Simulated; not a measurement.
# CoGe+ (singlet): one geometry, many settings

What do other methods and options give for CoGe+ (singlet) at this geometry, and how long do they take?

Computed with an electronic-structure code, Gaussian basis. Level: the settings change from run to run.

19 further runs of the same task are left out: 2 for a known fault of the program, 5 that didn't finish, 12 set aside as unsound or not needed.

## (1) What is computed

The geometry is a PBE0/def2-TZVP stationary point (not a proven minimum) of the parent state, kept for this charge and spin. No spin-orbit coupling is included. The filled d shell of Ge may be among the frozen orbitals whatever the setting's name suggests; the logs give the count.

2 atoms, charge 1, spin multiplicity 1.

Atoms are counted from 1 here; the program's logs count them from 0.

Bond lengths: Co1–Ge2 2.243 Å.

## (2) CASSCF(12,6)/def2-SVP

File in.yaml:

```yaml
crystal:
  periodic: [false, false, false]
  atoms:
    - {symbol: Co, position_ang: [0.000000, 0.000000, 0.000000]}
    - {symbol: Ge, position_ang: [0.000000, 0.000000, 2.243000]}
basis:
  gaussian: {orbitals: def2-SVP}
total_charge: 1
hamiltonian: {pseudopotentials: {relativity: scalar}}
correlation: {active_space: {window: {electrons: 12, orbitals: 6}}}
```

The run is started by

```sh
$ dft run in.yaml --threads 1 --pin off --events-out ev --progress --plain --max-ram 2393MiB
```

Output:

```text
Functional definition: HF
  name "HF"
  cite "Fock, Z. Phys. 61, 126 (1930) doi:10.1007/BF01340294"
  parent pbe
  exchange = exact_x
  correlation = 0
645 factors; integrals over basis functions are off by at most 5.8e-4 eV
mean field evaluation 1: about -94659.1838 eV, gradient 1.9e2 eV
mean field evaluation 2: about -94659.2666 eV, gradient 1.9e2 eV
mean field evaluation 4: about -94697.4233 eV, gradient 1.1e2 eV
mean field evaluation 8: about -94730.5125 eV, gradient 4.0e1 eV
mean field evaluation 16: about -94737.7803 eV, gradient 7.6e0 eV
mean field evaluation 32: about -94738.6267 eV, gradient 2.4e-2 eV
mean field evaluation 64: about -94738.5791 eV, gradient 5.8e0 eV
mean field evaluation 96: about -94726.1091 eV, gradient 2.7e1 eV
mean field evaluation 128: about -94732.8486 eV, gradient 2.4e1 eV
mean field evaluation 160: about -94732.4238 eV, gradient 6.9e-2 eV
mean field evaluation 192: about -94738.6256 eV, gradient 5.7e-1 eV
mean field -94738.62667165 eV, -3481.5803140356 hartree, gradient 4.9e-6 eV, S^2 0.000000; 8 other end points of the search recorded, 0 dependent functions left out
reference -94738.62667165 eV, -3481.5803140356 hartree; 29, 29 occupied and 34, 34 virtual orbitals, 645 factors
state -94738.62667165 eV, -3481.5803140356 hartree
Total energy: -94738.62667165 eV, -3481.5803140356 hartree
Relativity: scalar
```

Wall time 44 s (1 thread of Arm Neoverse V2, shared host).

From the report: 1 determinant; active occupations 2.00, 2.00, 2.00, 2.00, 2.00, 2.00. With so small a space the active step adds no correlation: the energy is the mean field's.

## (3) HF/def2-SVP

in.yaml: that of step 2 with these lines changed.

```diff
@@ -8,3 +8,4 @@
 total_charge: 1
-hamiltonian: {pseudopotentials: {relativity: scalar}}
-correlation: {active_space: {window: {electrons: 12, orbitals: 6}}}
+magnetization: {spin_polarized: false}
+hamiltonian: {xc: hf}
+output: {orbitals: {seedname: orbitals}}
```

Same command.

Output, shortened:

```text
Functional definition: HF
  name "HF"
  cite "Fock, Z. Phys. 61, 126 (1930) doi:10.1007/BF01340294"
  parent pbe
[...]
648 factors; integrals over basis functions are off by at most 5.8e-4 eV
[...]
mean field -94038.90737772 eV, -3455.8661042703 hartree, gradient 2.2e-5 eV, S^2 0.000000; 3 other end points of the search recorded, 0 dependent functions left out
reference -94038.90737772 eV, -3455.8661042703 hartree; 29, 29 occupied and 34, 34 virtual orbitals, 648 factors
Total energy: -94038.90737772 eV, -3455.8661042703 hartree
```

Wall time 4.2 s (1 thread of Arm Neoverse V2, shared host).

## (4) HF/6-31G*

in.yaml: that of step 3 with these lines changed.

```diff
@@ -6,3 +6,3 @@
 basis:
-  gaussian: {orbitals: def2-SVP}
+  gaussian: {orbitals: "6-31G*"}
 total_charge: 1
```

Same command.

Output, shortened:

```text
Functional definition: HF
  name "HF"
  cite "Fock, Z. Phys. 61, 126 (1930) doi:10.1007/BF01340294"
  parent pbe
[...]
636 factors; integrals over basis functions are off by at most 5.3e-4 eV
[...]
mean field -94037.65912432 eV, -3455.8202318042 hartree, gradient 2.0e-5 eV, S^2 0.000000; 3 other end points of the search recorded, 0 dependent functions left out
reference -94037.65912432 eV, -3455.8202318042 hartree; 29, 29 occupied and 42, 42 virtual orbitals, 636 factors
Total energy: -94037.65912432 eV, -3455.8202318042 hartree
```

It took 6.5 s on 1 thread of Arm Neoverse V2, shared host.

## (5) CCSD on UHF/def2-SVP

File in.yaml:

```yaml
crystal:
  periodic: [false, false, false]
  atoms:
    - {symbol: Co, position_ang: [0.000000, 0.000000, 0.000000]}
    - {symbol: Ge, position_ang: [0.000000, 0.000000, 2.243000]}
basis:
  gaussian: {orbitals: def2-SVP}
total_charge: 1
magnetization: {spin_polarized: true, initial_magnetization: 0}
correlation: {method: ccsd, electrons: outside_noble_gas}
```

The command is unchanged.

Output, shortened:

```text
Functional definition: HF
  name "HF"
  cite "Fock, Z. Phys. 61, 126 (1930) doi:10.1007/BF01340294"
  parent pbe
[...]
648 factors; integrals over basis functions are off by at most 5.8e-4 eV
[...]
mean field -94042.97084597 eV, -3456.0154339742 hartree, gradient 1.2e-6 eV, S^2 2.891293; 40 other end points of the search recorded, 0 dependent functions left out
determinant -94042.97084597 eV, -3456.0154339742 hartree, with singles and doubles -94049.29744677 eV, -3456.2479322653 hartree
determinant -94042.74251752 eV, -3456.0070430587 hartree, with singles and doubles -94048.70054950 eV, -3456.2259966953 hartree
determinant -94042.29535468 eV, -3455.9906101271 hartree, with singles and doubles -94049.27537077 eV, -3456.2471209872 hartree
determinant -94042.22129095 eV, -3455.9878883354 hartree, with singles and doubles -94049.33208994 eV, -3456.2492053785 hartree
[...]
determinant -94042.29535468 eV, -3455.9906101271 hartree, with singles and doubles -94049.39994007 eV, -3456.2516988246 hartree
determinant -94042.22129095 eV, -3455.9878883354 hartree, with singles and doubles -94049.44290624 eV, -3456.2532778022 hartree
determinant -94042.12810468 eV, -3455.9844638031 hartree, with singles and doubles -94049.01411113 eV, -3456.2375198728 hartree
determinant -94032.88507403 eV, -3455.6447886917 hartree, with singles and doubles -94046.78565202 eV, -3456.1556255109 hartree
23 core orbitals not correlated: weight in the atoms' cores, before any rotation towards them, 1.000 or more for the frozen orbitals, at most 0.000 for the correlated occupied ones
reference -94042.29535468 eV, -3455.9906101271 hartree; 6, 6 occupied and 34, 34 virtual orbitals, 648 factors
second order -6.73935610 eV of doubles, -0.00000000 eV of singles
cycle   1  -7.10458371 eV  change    1.7e-6 eV  update   5.9e-6
[...]
cycle   4  -7.10459582 eV  change   -3.2e-6 eV  update   2.7e-6
Total energy: -94049.39995050 eV, -3456.2516992080 hartree
```

Wall time 2.6 min (1 thread of Arm Neoverse V2, shared host).

From the report: ⟨S²⟩ of the determinant 2.020 (pure singlet: 0.00); correlation -7.1046 eV; T1 0.082; largest double amplitude 0.14. The determinant is far from a pure spin state, so its energy mixes those of several spin states (harmless only where they are near-degenerate, as at dissociation).

## (6) CCSD on UHF/def2-SVP

in.yaml: that of step 5 with these lines changed.

```diff
@@ -9,2 +9,2 @@
 magnetization: {spin_polarized: true, initial_magnetization: 0}
-correlation: {method: ccsd, electrons: outside_noble_gas}
+correlation: {method: ccsd, electrons: valence}
```

Same command.

Output, shortened:

```text
Functional definition: HF
  name "HF"
  cite "Fock, Z. Phys. 61, 126 (1930) doi:10.1007/BF01340294"
  parent pbe
[...]
648 factors; integrals over basis functions are off by at most 5.8e-4 eV
[...]
mean field -94042.97084597 eV, -3456.0154339742 hartree, gradient 1.2e-6 eV, S^2 2.891293; 40 other end points of the search recorded, 0 dependent functions left out
determinant -94042.97084597 eV, -3456.0154339742 hartree, with singles and doubles -94055.78816856 eV, -3456.4864618917 hartree
determinant -94042.74251752 eV, -3456.0070430587 hartree, with singles and doubles -94055.18416120 eV, -3456.4642650304 hartree
determinant -94042.29535468 eV, -3455.9906101271 hartree, with singles and doubles -94055.76484719 eV, -3456.4856048471 hartree
determinant -94042.22129095 eV, -3455.9878883354 hartree, with singles and doubles -94055.82631195 eV, -3456.4878636353 hartree
[...]
determinant -94042.22129095 eV, -3455.9878883354 hartree, with singles and doubles -94055.93387729 eV, -3456.4918165887 hartree
determinant -94042.12810468 eV, -3455.9844638031 hartree, with singles and doubles -94055.50730186 eV, -3456.4761402307 hartree
determinant -94032.88507403 eV, -3455.6447886917 hartree, with singles and doubles -94053.21215986 eV, -3456.3917953178 hartree
14 core orbitals not correlated: weight in the atoms' cores, before any rotation towards them, 1.000 or more for the frozen orbitals, at most 0.000 for the correlated occupied ones
reference -94042.29535468 eV, -3455.9906101271 hartree; 15, 15 occupied and 34, 34 virtual orbitals, 648 factors
second order -13.63339978 eV of doubles, -0.00000000 eV of singles
cycle   1  -13.60590078 eV  change    6.7e-7 eV  update   5.2e-6
WARN: the results are in doubt because among natural orbitals full CI differs from the method by -0.083 eV
Total energy: -94055.90125546 eV, -3456.4906177584 hartree
In doubt: among natural orbitals full CI differs from the method by -0.083 eV
```

Wall time 3.9 min (1 thread of Arm Neoverse V2, shared host); peak memory 0.29 GiB.

From the report: ⟨S²⟩ of the determinant 2.020 (pure singlet: 0.00); correlation -13.6059 eV; T1 0.059; largest double amplitude 0.13. The determinant is far from a pure spin state, so its energy mixes those of several spin states (harmless only where they are near-degenerate, as at dissociation). The program marks this result as in doubt; its last lines say why.

## (7) All runs side by side

 † marks a result that the program doubts.

```tsv
level	correlated	functions	energy (eV)	time
CASSCF(12,6)/def2-SVP (relativity set)		63	-94738.6267	44 s
HF/def2-SVP		63	-94038.9074	4.2 s
HF/6-31G*		71	-94037.6591	6.5 s
CCSD on UHF/def2-SVP	outside noble gas	63	-94049.4000	2.6 min
CCSD on UHF/def2-SVP †	valence	63	-94055.9013	3.9 min
```

## (8) Summary of results

| quantity | value |
| --- | --- |
| runs | 5 |
| quickest | HF/def2-SVP, 4.2 s |
| slowest | CCSD on UHF/def2-SVP †, 3.9 min |

In words: Total energies in different bases, with other cores or another treatment of relativity can't be set against each other. CCSD on UHF/def2-SVP † took 54 times as long as HF/def2-SVP; the jobs differ in more than the method.
